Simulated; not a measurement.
# A two-dimensional sheet of SnSe₂: a line through a two-coordinate scan, part 2 of 2

Aim: follow the energy of a two-dimensional sheet of SnSe₂ (3 atoms in the cell) along one coordinate, lattice constant a of the sheet (both vectors scaled alike), with the other held at thickness: height of Se3 above Se1, all heights scaled alike = 3.284 Å.

DFT PBE+D3(BJ), scalar-relativistic, plane waves, PAW. Earlier steps stand in the parts before.

## 10. Grid point (3.902 Å, 3.284 Å)

The COD entry's cell or inner coordinates are ideal or old and differ from later refinements, so a difference from it is no clean test against experiment.

Contents of input.yaml:

```yaml
crystal:
  lattice:
    - [3.902, 0.0, 0.0]
    - [-1.951, 3.3792311256, 0.0]
    - [0.0, 0.0, 32.3737046298]
  atoms:
    - { symbol: Se, position: [0.6666666667, 0.3333333333, 0.4492798239] }
    - { symbol: Sn, position: [0.0, 0.0, 0.5] }
    - { symbol: Se, position: [0.3333333333, 0.6666666667, 0.5507201761] }
  periodic: [true, true, false]
basis:
  ecutwfc: 420
kpoints:
  mp_grid: { grid: [9, 9, 1] }
hamiltonian:
  xc: pbe
  dispersion: d3bj
scf:
  occupations: { method: gaussian, width: 0.02 }
output:
  forces: true
  stress: true
  eigenvalues: true
```

Started as:

```
> dft run input.yaml --threads 1 --pin off --max-ram 3072MiB --backend cpu --events-out ev --progress --plain --runs-dir out
```

What it wrote:

```text
Warning: RAYON_NUM_THREADS=1 ignored (pool sized by the plan → 1); use --threads N
Engine: dft, aarch64-unknown-linux-gnu
Pseudopotentials: kind: paw
Pseudopotential: Se, paw, valence charge 16, recommended cutoff 420 eV (normal), Se.paw
Pseudopotential: Sn, paw, valence charge 14, recommended cutoff 420 eV (normal), Sn.paw
Functional definition: PBE
  parameter kappa = 0.804
  parameter beta = 0.06672455060314922
  exchange = pbe_x(kappa = kappa, mu = beta*pi^2/3)
  correlation = pbe_c(beta = beta)
Crystal: 3 atoms, lattice volume = 426.872 Å³
Basis set: ecut = 420 eV, 8449 PW (Γ), exchange–correlation on 54×54×450 points (8 copies of the dense FFT grid, shifted against one another)
Bands: 28, of which v1, the nominal top of the filled ones, is band 23 counted from 1 (22 counted from 0)
Symmetry: 12 space group operations
Space group: P-3m1 (ITA 164), of the structure as read, at distance tolerance 7.5e-5 Å
k-points: 12 of 81
Non-local potential: Se, projectors of the file, l = 0: 2, l = 1: 2, l = 2: 3, l = 3: 1
Non-local potential: Sn, projectors of the file, l = 0: 2, l = 1: 2, l = 2: 2, l = 3: 2
PAW form: soft (Blöchl's): semilocal exchange-correlation on the pseudo side does not see the compensation charge
PAW one-centre angular grid: Se, 590 points (default); XC on 64 Gauss nodes
PAW one-centre angular grid: Sn, 590 points (default); XC on 64 Gauss nodes
Initial density: superposition of atomic densities (neutral atoms: chi_scale 0, normalization atom), corrected by the library's trained network
Initial wavefunctions: pseudopotential atomic-orbital guess
Functional: x = pbe(κ = 0.804, μ = 0.2195149727645171), c = pbe(β = 0.06672455060314922)
SCF iter   1: F=—  HF=-16964.072731 eV  |F-HF|=—  |Δ(HF+E_count)|=         —  Δρ=7.21e-4  dr2=5.68e-3  ethr=1.77e-3  ⟨swp⟩=15.8  Hψ=2322  notcnv=0
preconditioner: auto → Resta (q_TF=auto, 1.882 Å⁻¹)  ε∞=1.6  [insulator: Δε(μ)=0.719 eV  Ē_g=9.345 eV  σ=0.020 eV  W_gap=1.00  n_scr=36 (ndim 8)  ℏωp=7.2 eV  f_vac=0.786  D(μ)=0.00/eV (n_scr^D=0)  ε∞_Penn≈1.6  vacuum switching on, ρ_ref=6.3e-3 e/Å³]
SCF iter   2: F=—  HF=-16964.071029 eV  |F-HF|=—  |Δ(HF+E_count)|=   1.70e-3  Δρ=3.83e-4  dr2=1.59e-3  ethr=1.23e-5  ⟨swp⟩=4.3  Hψ=995  notcnv=0  defer=12
SCF iter   3: F=—  HF=-16964.070939 eV  |F-HF|=—  |Δ(HF+E_count)|=   8.99e-5  Δρ=1.99e-4  dr2=1.22e-4  ethr=3.46e-6  ⟨swp⟩=2.2  Hψ=432  notcnv=0  defer=12
SCF iter   4: F=—  HF=-16964.071391 eV  |F-HF|=—  |Δ(HF+E_count)|=   4.52e-4  Δρ=9.01e-5  dr2=2.99e-5  ethr=2.66e-7  ⟨swp⟩=3.1  Hψ=621  notcnv=0  defer=12
SCF iter   5: F=—  HF=-16964.071347 eV  |F-HF|=—  |Δ(HF+E_count)|=   4.45e-5  Δρ=3.68e-5  dr2=5.57e-6  ethr=6.50e-8  ⟨swp⟩=2.3  Hψ=474  notcnv=0  defer=12
SCF iter   6: F=—  HF=-16964.071347 eV  |F-HF|=—  |Δ(HF+E_count)|=   6.07e-9  Δρ=7.70e-6  dr2=2.87e-7  ethr=1.21e-8  ⟨swp⟩=3.0  Hψ=664  notcnv=0  defer=12
SCF iter   7: F=-16964.071346 eV  HF=-16964.071346 eV  |F-HF|=6.67e-8  |Δ(HF+E_count)|=   1.10e-7  Δρ=1.37e-6  dr2=8.10e-9  ethr=2.17e-10  ⟨swp⟩=16.7  Hψ=1892  notcnv=0
SCF 1 converged in 7 iterations: F = -16964.071346 eV  dr2 = 8.10e-9
SCF converged after 7 iterations
Free energy (F): -16964.071346 eV
Harris-Foulkes:  -16964.071346 eV  (|F-HF|=6.67e-8)
Internal energy: -16964.071346 eV  (E = F + TS)
E sigma→0 (E₀):  -16964.071346 eV
Fermi energy:    -5.648054 eV
--- Per-component energies (eV) ---
  E_band       = -1497.648434
  E_kinetic    = 421.027339
  E_local      = -99171.677133  (includes V_loc(G=0)·N_el)
  E_nonlocal   = -1222.337817
  E_hartree    = 49344.521148
  E_xc         = -587.980813
  E_vxc        = -288.759052  (∫ρ·V_xc dr)
  E_paw        = -7963.649249  (= ΣΔE_a)
  E_vpaw       = 75.058703  (= ΣTr[D̂ρ^β])
  E_aug_tail   = -0.001191  (compensation charges beyond the density's cutoff)
  E_ewald      = 42216.745308
  E_disp       = -0.718937  (pairwise vdW)
  E_smearing   = -0.000000  (= −TS)
  E_closure    = 0.000000  (closes the sum)
  Σ components = -16964.071346   (vs F -16964.071346, Δ=0.00e0)
--- Forces (eV/Å), atoms counted from 1 ---
  atom   1  Se     0.00000000     0.00000000     0.56509264
  atom   2  Sn     0.00000000     0.00000000     0.00000000
  atom   3  Se     0.00000000    -0.00000000    -0.56509264
  max |Σ_I F_I| component: 0.00e0 eV/Å
--- 2D stress c σ (N/m, compression-positive) ---
       -2.223980       0.000000       0.000000
       -0.000000      -2.223980      -0.000000
        0.000000       0.000000       0.000000
  P = ½ c Tr σ = -2.2240 N/m
--- Band table (eV; the first three rows and the last of 12) ---
  k-point 0: bands = ["-52.6793", "-52.6793", "-52.6793", "-52.6793", "-52.6566", "-52.6566", "-52.6565", "-52.6565", "-52.6482", "-52.6481", "-27.1302", "-27.1302", "-27.0998", "-27.0924", "-27.0924", "-19.1155", "-18.0055", "-11.6543", "-7.1114", "-6.4170", "-6.4170", "-6.0694", "-6.0694", "-4.6599", "-2.9813", "-1.5184", "-1.5184", "-0.3911"]
  k-point 1: bands = ["-52.6793", "-52.6793", "-52.6792", "-52.6792", "-52.6566", "-52.6566", "-52.6565", "-52.6565", "-52.6482", "-52.6481", "-27.1330", "-27.1262", "-27.0974", "-27.0951", "-27.0926", "-19.0106", "-17.9356", "-11.6834", "-7.3212", "-7.0693", "-6.7459", "-6.6211", "-6.0055", "-4.1548", "-2.3979", "-1.6632 (-1.6632°)", "-1.2819", "-0.2568"]
  k-point 2: bands = ["-52.6793", "-52.6792", "-52.6791", "-52.6791", "-52.6567", "-52.6566", "-52.6565", "-52.6565", "-52.6481", "-52.6480", "-27.1417", "-27.1170", "-27.1021", "-27.0922", "-27.0899", "-18.7134", "-17.7567", "-11.8542", "-8.5820", "-7.5956", "-7.2765", "-6.8618", "-6.0741", "-4.2129", "-2.1579", "-0.8381 (-0.8381°)", "-0.8323", "0.0102"]
  k-point 11: bands = ["-52.6791", "-52.6790", "-52.6790", "-52.6790", "-52.6568", "-52.6566", "-52.6566", "-52.6565", "-52.6479", "-52.6479", "-27.1349", "-27.1349", "-27.0965", "-27.0965", "-27.0767", "-17.5193", "-17.5193", "-12.8283", "-9.3718", "-9.3718", "-9.0257", "-6.8295", "-6.8295", "-4.4515", "-1.0193", "-1.0193", "0.2439", "2.0743"]
  ° read free of the cell's end (the report's vacuum.weakly_bound_levels)
```

Wall time 7.5 s (1 thread of Arm Neoverse V2, shared host); peak memory 0.57 GiB.

Read from this run: gap on the mesh 0.71 eV; ionisation potential 6.01 eV; electron affinity 5.29 eV.

## 11. Point (3.978 Å, 3.284 Å)

input.yaml, as its differences from that of step 10:

```diff
@@ -2,4 +2,4 @@
   lattice:
-    - [3.902, 0.0, 0.0]
-    - [-1.951, 3.3792311256, 0.0]
+    - [3.978, 0.0, 0.0]
+    - [-1.989, 3.4450490562, 0.0]
     - [0.0, 0.0, 32.3737046298]
```

Started as:

```
> dft run input.yaml --threads 1 --pin off --max-ram 3072MiB --backend cpu --events-out ev --progress --plain --runs-dir out
```

What it wrote:

```text
[... 32 lines left out ...]
SCF 1 converged in 7 iterations: F = -16963.977399 eV  dr2 = 8.76e-9
SCF converged after 7 iterations
Free energy (F): -16963.977399 eV
Harris-Foulkes:  -16963.977399 eV  (|F-HF|=7.12e-8)
Internal energy: -16963.977399 eV  (E = F + TS)
E sigma→0 (E₀):  -16963.977399 eV
Fermi energy:    -5.762989 eV
--- Per-component energies (eV) ---
  E_band       = -1498.396855
  E_kinetic    = 419.518510
  E_local      = -95735.338961  (includes V_loc(G=0)·N_el)
  E_nonlocal   = -1222.327109
  E_hartree    = 47626.177356
  E_xc         = -587.307135
  E_vxc        = -287.819080  (∫ρ·V_xc dr)
  E_paw        = -7963.500282  (= ΣΔE_a)
  E_vpaw       = 75.213531  (= ΣTr[D̂ρ^β])
  E_aug_tail   = -0.001169  (compensation charges beyond the density's cutoff)
  E_ewald      = 40499.490970
  E_disp       = -0.689578  (pairwise vdW)
  E_smearing   = -0.000000  (= −TS)
  E_closure    = 0.000000  (closes the sum)
  Σ components = -16963.977399   (vs F -16963.977399, Δ=0.00e0)
--- Forces (eV/Å), atoms counted from 1 ---
  atom   1  Se     0.00000000    -0.00000000     0.70976407
  atom   2  Sn    -0.00000000    -0.00000000     0.00000000
  atom   3  Se    -0.00000000     0.00000000    -0.70976407
  max |Σ_I F_I| component: 3.30e-31 eV/Å
--- 2D stress c σ (N/m, compression-positive) ---
       -3.527060      -0.000000       0.000000
       -0.000000      -3.527060      -0.000000
        0.000000       0.000000       0.000000
  P = ½ c Tr σ = -3.5271 N/m
--- Band table (eV; the first three rows and the last of 12) ---
  k-point 0: bands = ["-52.7227", "-52.7227", "-52.7227", "-52.7227", "-52.6931", "-52.6931", "-52.6929", "-52.6929", "-52.6825", "-52.6825", "-27.1768", "-27.1768", "-27.1553", "-27.1484", "-27.1484", "-18.9430", "-17.9151", "-11.6191", "-7.0198", "-6.5276", "-6.5276", "-6.1941", "-6.1941", "-4.9203", "-3.2036", "-1.7359", "-1.7359", "-0.4062"]
  k-point 1: bands = ["-52.7227", "-52.7227", "-52.7227", "-52.7227", "-52.6931", "-52.6931", "-52.6930", "-52.6929", "-52.6825", "-52.6824", "-27.1791", "-27.1736", "-27.1533", "-27.1506", "-27.1485", "-18.8473", "-17.8548", "-11.6612", "-7.3673", "-6.9913", "-6.8396", "-6.6893", "-6.1231", "-4.4341", "-2.6357", "-1.8613", "-1.5127", "-0.2656"]
  k-point 2: bands = ["-52.7227", "-52.7227", "-52.7226", "-52.7226", "-52.6931", "-52.6931", "-52.6930", "-52.6929", "-52.6824", "-52.6824", "-27.1862", "-27.1663", "-27.1560", "-27.1481", "-27.1471", "-18.5773", "-17.7019", "-11.8553", "-8.5303", "-7.5677", "-7.3391", "-6.8131", "-6.1722", "-4.4328", "-2.3470", "-1.0773 (-1.0773°)", "-1.0566", "-0.0165"]
  k-point 11: bands = ["-52.7226", "-52.7225", "-52.7225", "-52.7225", "-52.6932", "-52.6931", "-52.6931", "-52.6930", "-52.6823", "-52.6823", "-27.1812", "-27.1812", "-27.1507", "-27.1507", "-27.1366", "-17.5155", "-17.5155", "-12.7779", "-9.2651", "-9.2651", "-8.9122", "-6.7998", "-6.7998", "-4.5833", "-1.1032", "-1.1032", "-0.0060", "1.8701"]
  ° read free of the cell's end (the report's vacuum.weakly_bound_levels)
```

Wall time 8.1 s (1 thread of Arm Neoverse V2, shared host); peak memory 0.58 GiB.

From the log: gap on the mesh 0.72 eV; ionisation potential 6.12 eV; electron affinity 5.40 eV.

## 12. Point (4.055 Å, 3.284 Å)

input.yaml, as its differences from that of step 11:

```diff
@@ -2,4 +2,4 @@
   lattice:
-    - [3.978, 0.0, 0.0]
-    - [-1.989, 3.4450490562, 0.0]
+    - [4.055, 0.0, 0.0]
+    - [-2.0275, 3.5117330123, 0.0]
     - [0.0, 0.0, 32.3737046298]
@@ -23 +23,5 @@
   eigenvalues: true
+  write_density: true
+  write_potential: true
+  elf: true
+  volumetric_format: npy
```

Started as:

```
> dft run input.yaml --threads 1 --pin off --max-ram 3072MiB --backend cpu --events-out ev --progress --plain --runs-dir out
```

What it wrote:

```text
Warning: RAYON_NUM_THREADS=1 ignored (pool sized by the plan → 1); use --threads N
[... 9 set-up lines as earlier in the session ...]
Crystal: 3 atoms, lattice volume = 461.004 Å³
Basis set: ecut = 420 eV, 9025 PW (Γ), exchange–correlation on 60×60×450 points (8 copies of the dense FFT grid, shifted against one another)
Bands: 28, of which v1, the nominal top of the filled ones, is band 23 counted from 1 (22 counted from 0)
[... 1 set-up line as earlier in the session ...]
Space group: P-3m1 (ITA 164), of the structure as read, at distance tolerance 7.7e-5 Å
k-points: 12 of 81
[... 8 set-up lines as earlier in the session ...]
SCF iter   1: F=—  HF=-16963.842837 eV  |F-HF|=—  |Δ(HF+E_count)|=         —  Δρ=7.19e-4  dr2=6.16e-3  ethr=1.77e-3  ⟨swp⟩=15.6  Hψ=2205  notcnv=0
preconditioner: auto → Resta (q_TF=auto, 1.858 Å⁻¹)  ε∞=1.6  [insulator: Δε(μ)=0.724 eV  Ē_g=8.991 eV  σ=0.020 eV  W_gap=1.00  n_scr=48 (ndim 8)  ℏωp=6.9 eV  f_vac=0.787  D(μ)=0.00/eV (n_scr^D=0)  ε∞_Penn≈1.6  vacuum switching on, ρ_ref=5.9e-3 e/Å³]
SCF iter   2: F=—  HF=-16963.841069 eV  |F-HF|=—  |Δ(HF+E_count)|=   1.77e-3  Δρ=3.59e-4  dr2=1.49e-3  ethr=1.34e-5  ⟨swp⟩=3.2  Hψ=760  notcnv=0  defer=12
SCF iter   3: F=—  HF=-16963.840957 eV  |F-HF|=—  |Δ(HF+E_count)|=   1.12e-4  Δρ=1.86e-4  dr2=1.14e-4  ethr=3.24e-6  ⟨swp⟩=2.2  Hψ=434  notcnv=0  defer=12
SCF iter   4: F=—  HF=-16963.841304 eV  |F-HF|=—  |Δ(HF+E_count)|=   3.47e-4  Δρ=8.54e-5  dr2=3.33e-5  ethr=2.48e-7  ⟨swp⟩=3.0  Hψ=597  notcnv=0  defer=12
SCF iter   5: F=—  HF=-16963.841256 eV  |F-HF|=—  |Δ(HF+E_count)|=   4.74e-5  Δρ=3.50e-5  dr2=6.47e-6  ethr=7.24e-8  ⟨swp⟩=2.3  Hψ=472  notcnv=0  defer=12
SCF iter   6: F=—  HF=-16963.841256 eV  |F-HF|=—  |Δ(HF+E_count)|=   5.40e-7  Δρ=1.02e-5  dr2=5.79e-7  ethr=1.41e-8  ⟨swp⟩=3.2  Hψ=656  notcnv=0  defer=12
SCF iter   7: F=-16963.841255 eV  HF=-16963.841255 eV  |F-HF|=4.40e-8  |Δ(HF+E_count)|=   3.09e-7  Δρ=2.43e-6  dr2=3.05e-8  ethr=2.17e-10  ⟨swp⟩=22.6  Hψ=3123  notcnv=0
SCF 1 converged in 7 iterations: F = -16963.841255 eV  dr2 = 3.05e-8
  Residual-converged pass: ⟨swp⟩=1.1  Hψ=385  notcnv=0  max |occ|·‖R‖ = 7.0e-9 eV (tolerance 1.0e-8 eV)  dr2=3.05e-8  dr2_onsite=7.95e-9  max |Δocc| = 1.7e-151
WARN: The input density's exchange-correlation potential varies sharply where the density is thin. Do not read a vacuum level from v_tot or v_xc, or from such a field of the output density. On a cell that repeats whose density bears no net charge and no dipole along the vacuum's axis use v_es (v_loc + v_h of the components); under efield.dipole_correction with no amplitude use v_es + v_field, which holds any external_charges[].barrier, or the levels of the report's work_function block, which leave it out; under a non-zero efield.amplitude the vacuum is tilted and has no level; on a cell that repeats and bears such a dipole with no correction it is tilted too, and efield.dipole_correction with no amplitude gives each side of its ramp a level where efield: is served; in a cell that repeats whose density bears a net charge (total_charge, or a fill off its count) it is curved and has none; of a slab under crystal.periodic whose density bears no net charge use v_es, which has a level on each side, short of where the two are joined; of another it falls or rises all the way out and has none; of a slab beside external_charges read slab_vacuum_level instead, which it has where they leave it neutral. The grid or the basis barely resolves most such structure, and the values can differ between equally converged runs; as a rule a tighter scf.convergence.dr2_threshold does not remove it. Where the density itself ripples (under the LDA too) a higher basis.ecutwfc lessens it. The files hold the spikes' plane waves up to the density's cutoff. Files: v_tot and the like, and their columns of v_z.tsv (output.write_potential); v_xc and the like, and their columns of v_comp_z.tsv (output.write_potential_components); where files of the output density stand in their place, no point of their own thin density is over the threshold below, and this is of outcome.potential() and, of a run that writes arrays (npy), the arrays of these names. Measured: with its Gaussian average of σ = 0.25 Å subtracted twice, the exchange-correlation potential is over 0.1 eV at 34 of the grid points where the equally averaged density (valence and model cores) is under 1e-3 e/Å³, and 0.132 eV at the most among them, at an averaged density of 7.7e-8 e/Å³. See output.write_potential in the manual, Limitations
SCF converged after 7 iterations
Free energy (F): -16963.841255 eV
Harris-Foulkes:  -16963.841255 eV  (|F-HF|=4.40e-8)
Internal energy: -16963.841255 eV  (E = F + TS)
E sigma→0 (E₀):  -16963.841255 eV
Fermi energy:    -5.866972 eV
--- Per-component energies (eV) ---
  E_band       = -1499.016298
  E_kinetic    = 418.142845
  E_local      = -92452.233632  (includes V_loc(G=0)·N_el)
  E_nonlocal   = -1222.330431
  E_hartree    = 45984.462602
  E_xc         = -586.687929
  E_vxc        = -286.947613  (∫ρ·V_xc dr)
  E_paw        = -7963.311413  (= ΣΔE_a)
  E_vpaw       = 75.433962  (= ΣTr[D̂ρ^β])
  E_aug_tail   = -0.001153  (compensation charges beyond the density's cutoff)
  E_ewald      = 38858.779071
  E_disp       = -0.661214  (pairwise vdW)
  E_smearing   = -0.000000  (= −TS)
  E_closure    = 0.000000  (closes the sum)
  Σ components = -16963.841255   (vs F -16963.841255, Δ=0.00e0)
--- Forces (eV/Å), atoms counted from 1 ---
  atom   1  Se     0.00000000    -0.00000000     0.82925794
  atom   2  Sn     0.00000000     0.00000000     0.00000000
  atom   3  Se     0.00000000     0.00000000    -0.82925794
  max |Σ_I F_I| component: 2.22e-16 eV/Å
--- 2D stress c σ (N/m, compression-positive) ---
       -4.571276       0.000000       0.000000
        0.000000      -4.571276       0.000000
        0.000000       0.000000       0.000000
  P = ½ c Tr σ = -4.5713 N/m
--- Band table (eV; the first three rows and the last of 12) ---
  k-point 0: bands = ["-52.7616", "-52.7616", "-52.7616", "-52.7616", "-52.7252", "-52.7252", "-52.7251", "-52.7251", "-52.7126", "-52.7125", "-27.2228", "-27.2228", "-27.2098", "-27.2029", "-27.2029", "-18.7816", "-17.8327", "-11.5940", "-6.9344", "-6.6230", "-6.6230", "-6.3029", "-6.3029", "-5.1573", "-3.4063", "-1.9370", "-1.9370", "-0.4214"]
  k-point 1: bands = ["-52.7616", "-52.7616", "-52.7616", "-52.7616", "-52.7252", "-52.7252", "-52.7251", "-52.7251", "-52.7126", "-52.7125", "-27.2247", "-27.2202", "-27.2082", "-27.2046", "-27.2030", "-18.6945", "-17.7810", "-11.6468", "-7.4009", "-6.9227", "-6.9189", "-6.7400", "-6.2261", "-4.6929", "-2.8593", "-2.0450", "-1.7263", "-0.2742"]
  k-point 2: bands = ["-52.7616", "-52.7616", "-52.7615", "-52.7615", "-52.7252", "-52.7252", "-52.7251", "-52.7251", "-52.7125", "-52.7125", "-27.2307", "-27.2147", "-27.2089", "-27.2030", "-27.2023", "-18.4500", "-17.6512", "-11.8576", "-8.4732", "-7.5353", "-7.3894", "-6.7655", "-6.2577", "-4.6412", "-2.5313", "-1.3013 (-1.3013°)", "-1.2798", "-0.0387"]
  k-point 11: bands = ["-52.7615", "-52.7614", "-52.7614", "-52.7614", "-52.7253", "-52.7252", "-52.7252", "-52.7251", "-52.7124", "-52.7124", "-27.2275", "-27.2275", "-27.2033", "-27.2033", "-27.1949", "-17.5079", "-17.5079", "-12.7270", "-9.1583", "-9.1583", "-8.7996", "-6.7695", "-6.7695", "-4.7157", "-1.1978", "-1.1978", "-0.2635", "1.6881"]
  ° read free of the cell's end (the report's vacuum.weakly_bound_levels)
```

It took 11 s on 1 thread of Arm Neoverse V2, shared host; peak memory 0.63 GiB.

Read from this run: gap on the mesh 0.72 eV; ionisation potential 6.23 eV; electron affinity 5.51 eV.

Density in a lattice plane of the grid's cell (edges 4.05 and 32.37 Å, at 0.000 of the third edge), which holds Sn.

Ten even steps from '0' (0.00 e/Å³) to '9' (16.75 e/Å³):
```
000000
000000
000000
000000
000000
000000
000000
000000
000000
910001
000000
000000
000000
000000
000000
000000
000000
000000
000000
000000
```
Columns run along the first of these edges and rows up along the second, over one cell in 6 and 20 even steps from the bottom left corner. Atoms in the plane (fractional): Sn at (0.00, 0.50).

ELF in the same plane.

Ten even steps from ' ' (0.00) to '@' (0.69):
```
            
            
            
            
            
            
            
    ::++::  
::--%%@@%%--
  ::--..--::
::--%%@@%%--
    ::++::  
            
            
            
            
            
            
            
            
```
Columns run along the first of these edges and rows up along the second, over one cell in 6 and 20 even steps from the bottom left corner. Atoms in the plane (fractional): Sn at (0.00, 0.50).

Both are smooth fields of the valence electrons: close to the nuclei they are not physical.

Maxima of ELF outside the ion cores: 0.87 beside Se, off the lines to its neighbours, 1.0 Å from Se; 0.80 in the shell around Se, 0.9 Å from Se.

## 13. The line in numbers

What follows sums up all 2 parts.

```
lattice constant a of the sheet (both vectors scaled alike) (Å)  step  energy (meV/atom)  slope (meV/atom per Å)  band gap on the k-mesh (eV)
                                                          3.596     3                 85                    −904                        0.592
                                                          3.672     4                 31                    −522                        0.641
                                                          3.749     5                4.1                    −195                        0.677
                                                          3.825     7                  0                      79                        0.701
                                                          3.902    10                 15                     313                        0.715
                                                          3.978    11                 47                     506                        0.720
                                                          4.055    12                 92                     668                        0.718
```

Energies count from the lowest point of the line. Slopes come from the forces (and the stress, where the cell changes), not from differences of energies.

```
                                                                                         run                                      outcome
step 6, run with occupations.method tetrahedron_uncorrected, width left out (against step 5)                                 0.0 meV/atom
                                    step 8, run with mp_grid.grid [1, 1, 1] (against step 7)  converged, 9 SCF cycles; not a sound result
```

**Reading.** The lowest point of the line is at 3.825 Å. A fit to energies and slopes at the lowest point and its two neighbours puts the minimum at 3.8018 Å, with a curvature of about 3500 meV/atom per Å². The highest point computed, at 4.055 Å, lies 92 meV/atom above the lowest. This is one cut through a surface in two coordinates; the map's lowest point lies off it.

The gaps are Kohn-Sham values of a semilocal functional, not quasiparticle or optical gaps. Such gaps usually fall short of the measured ones.
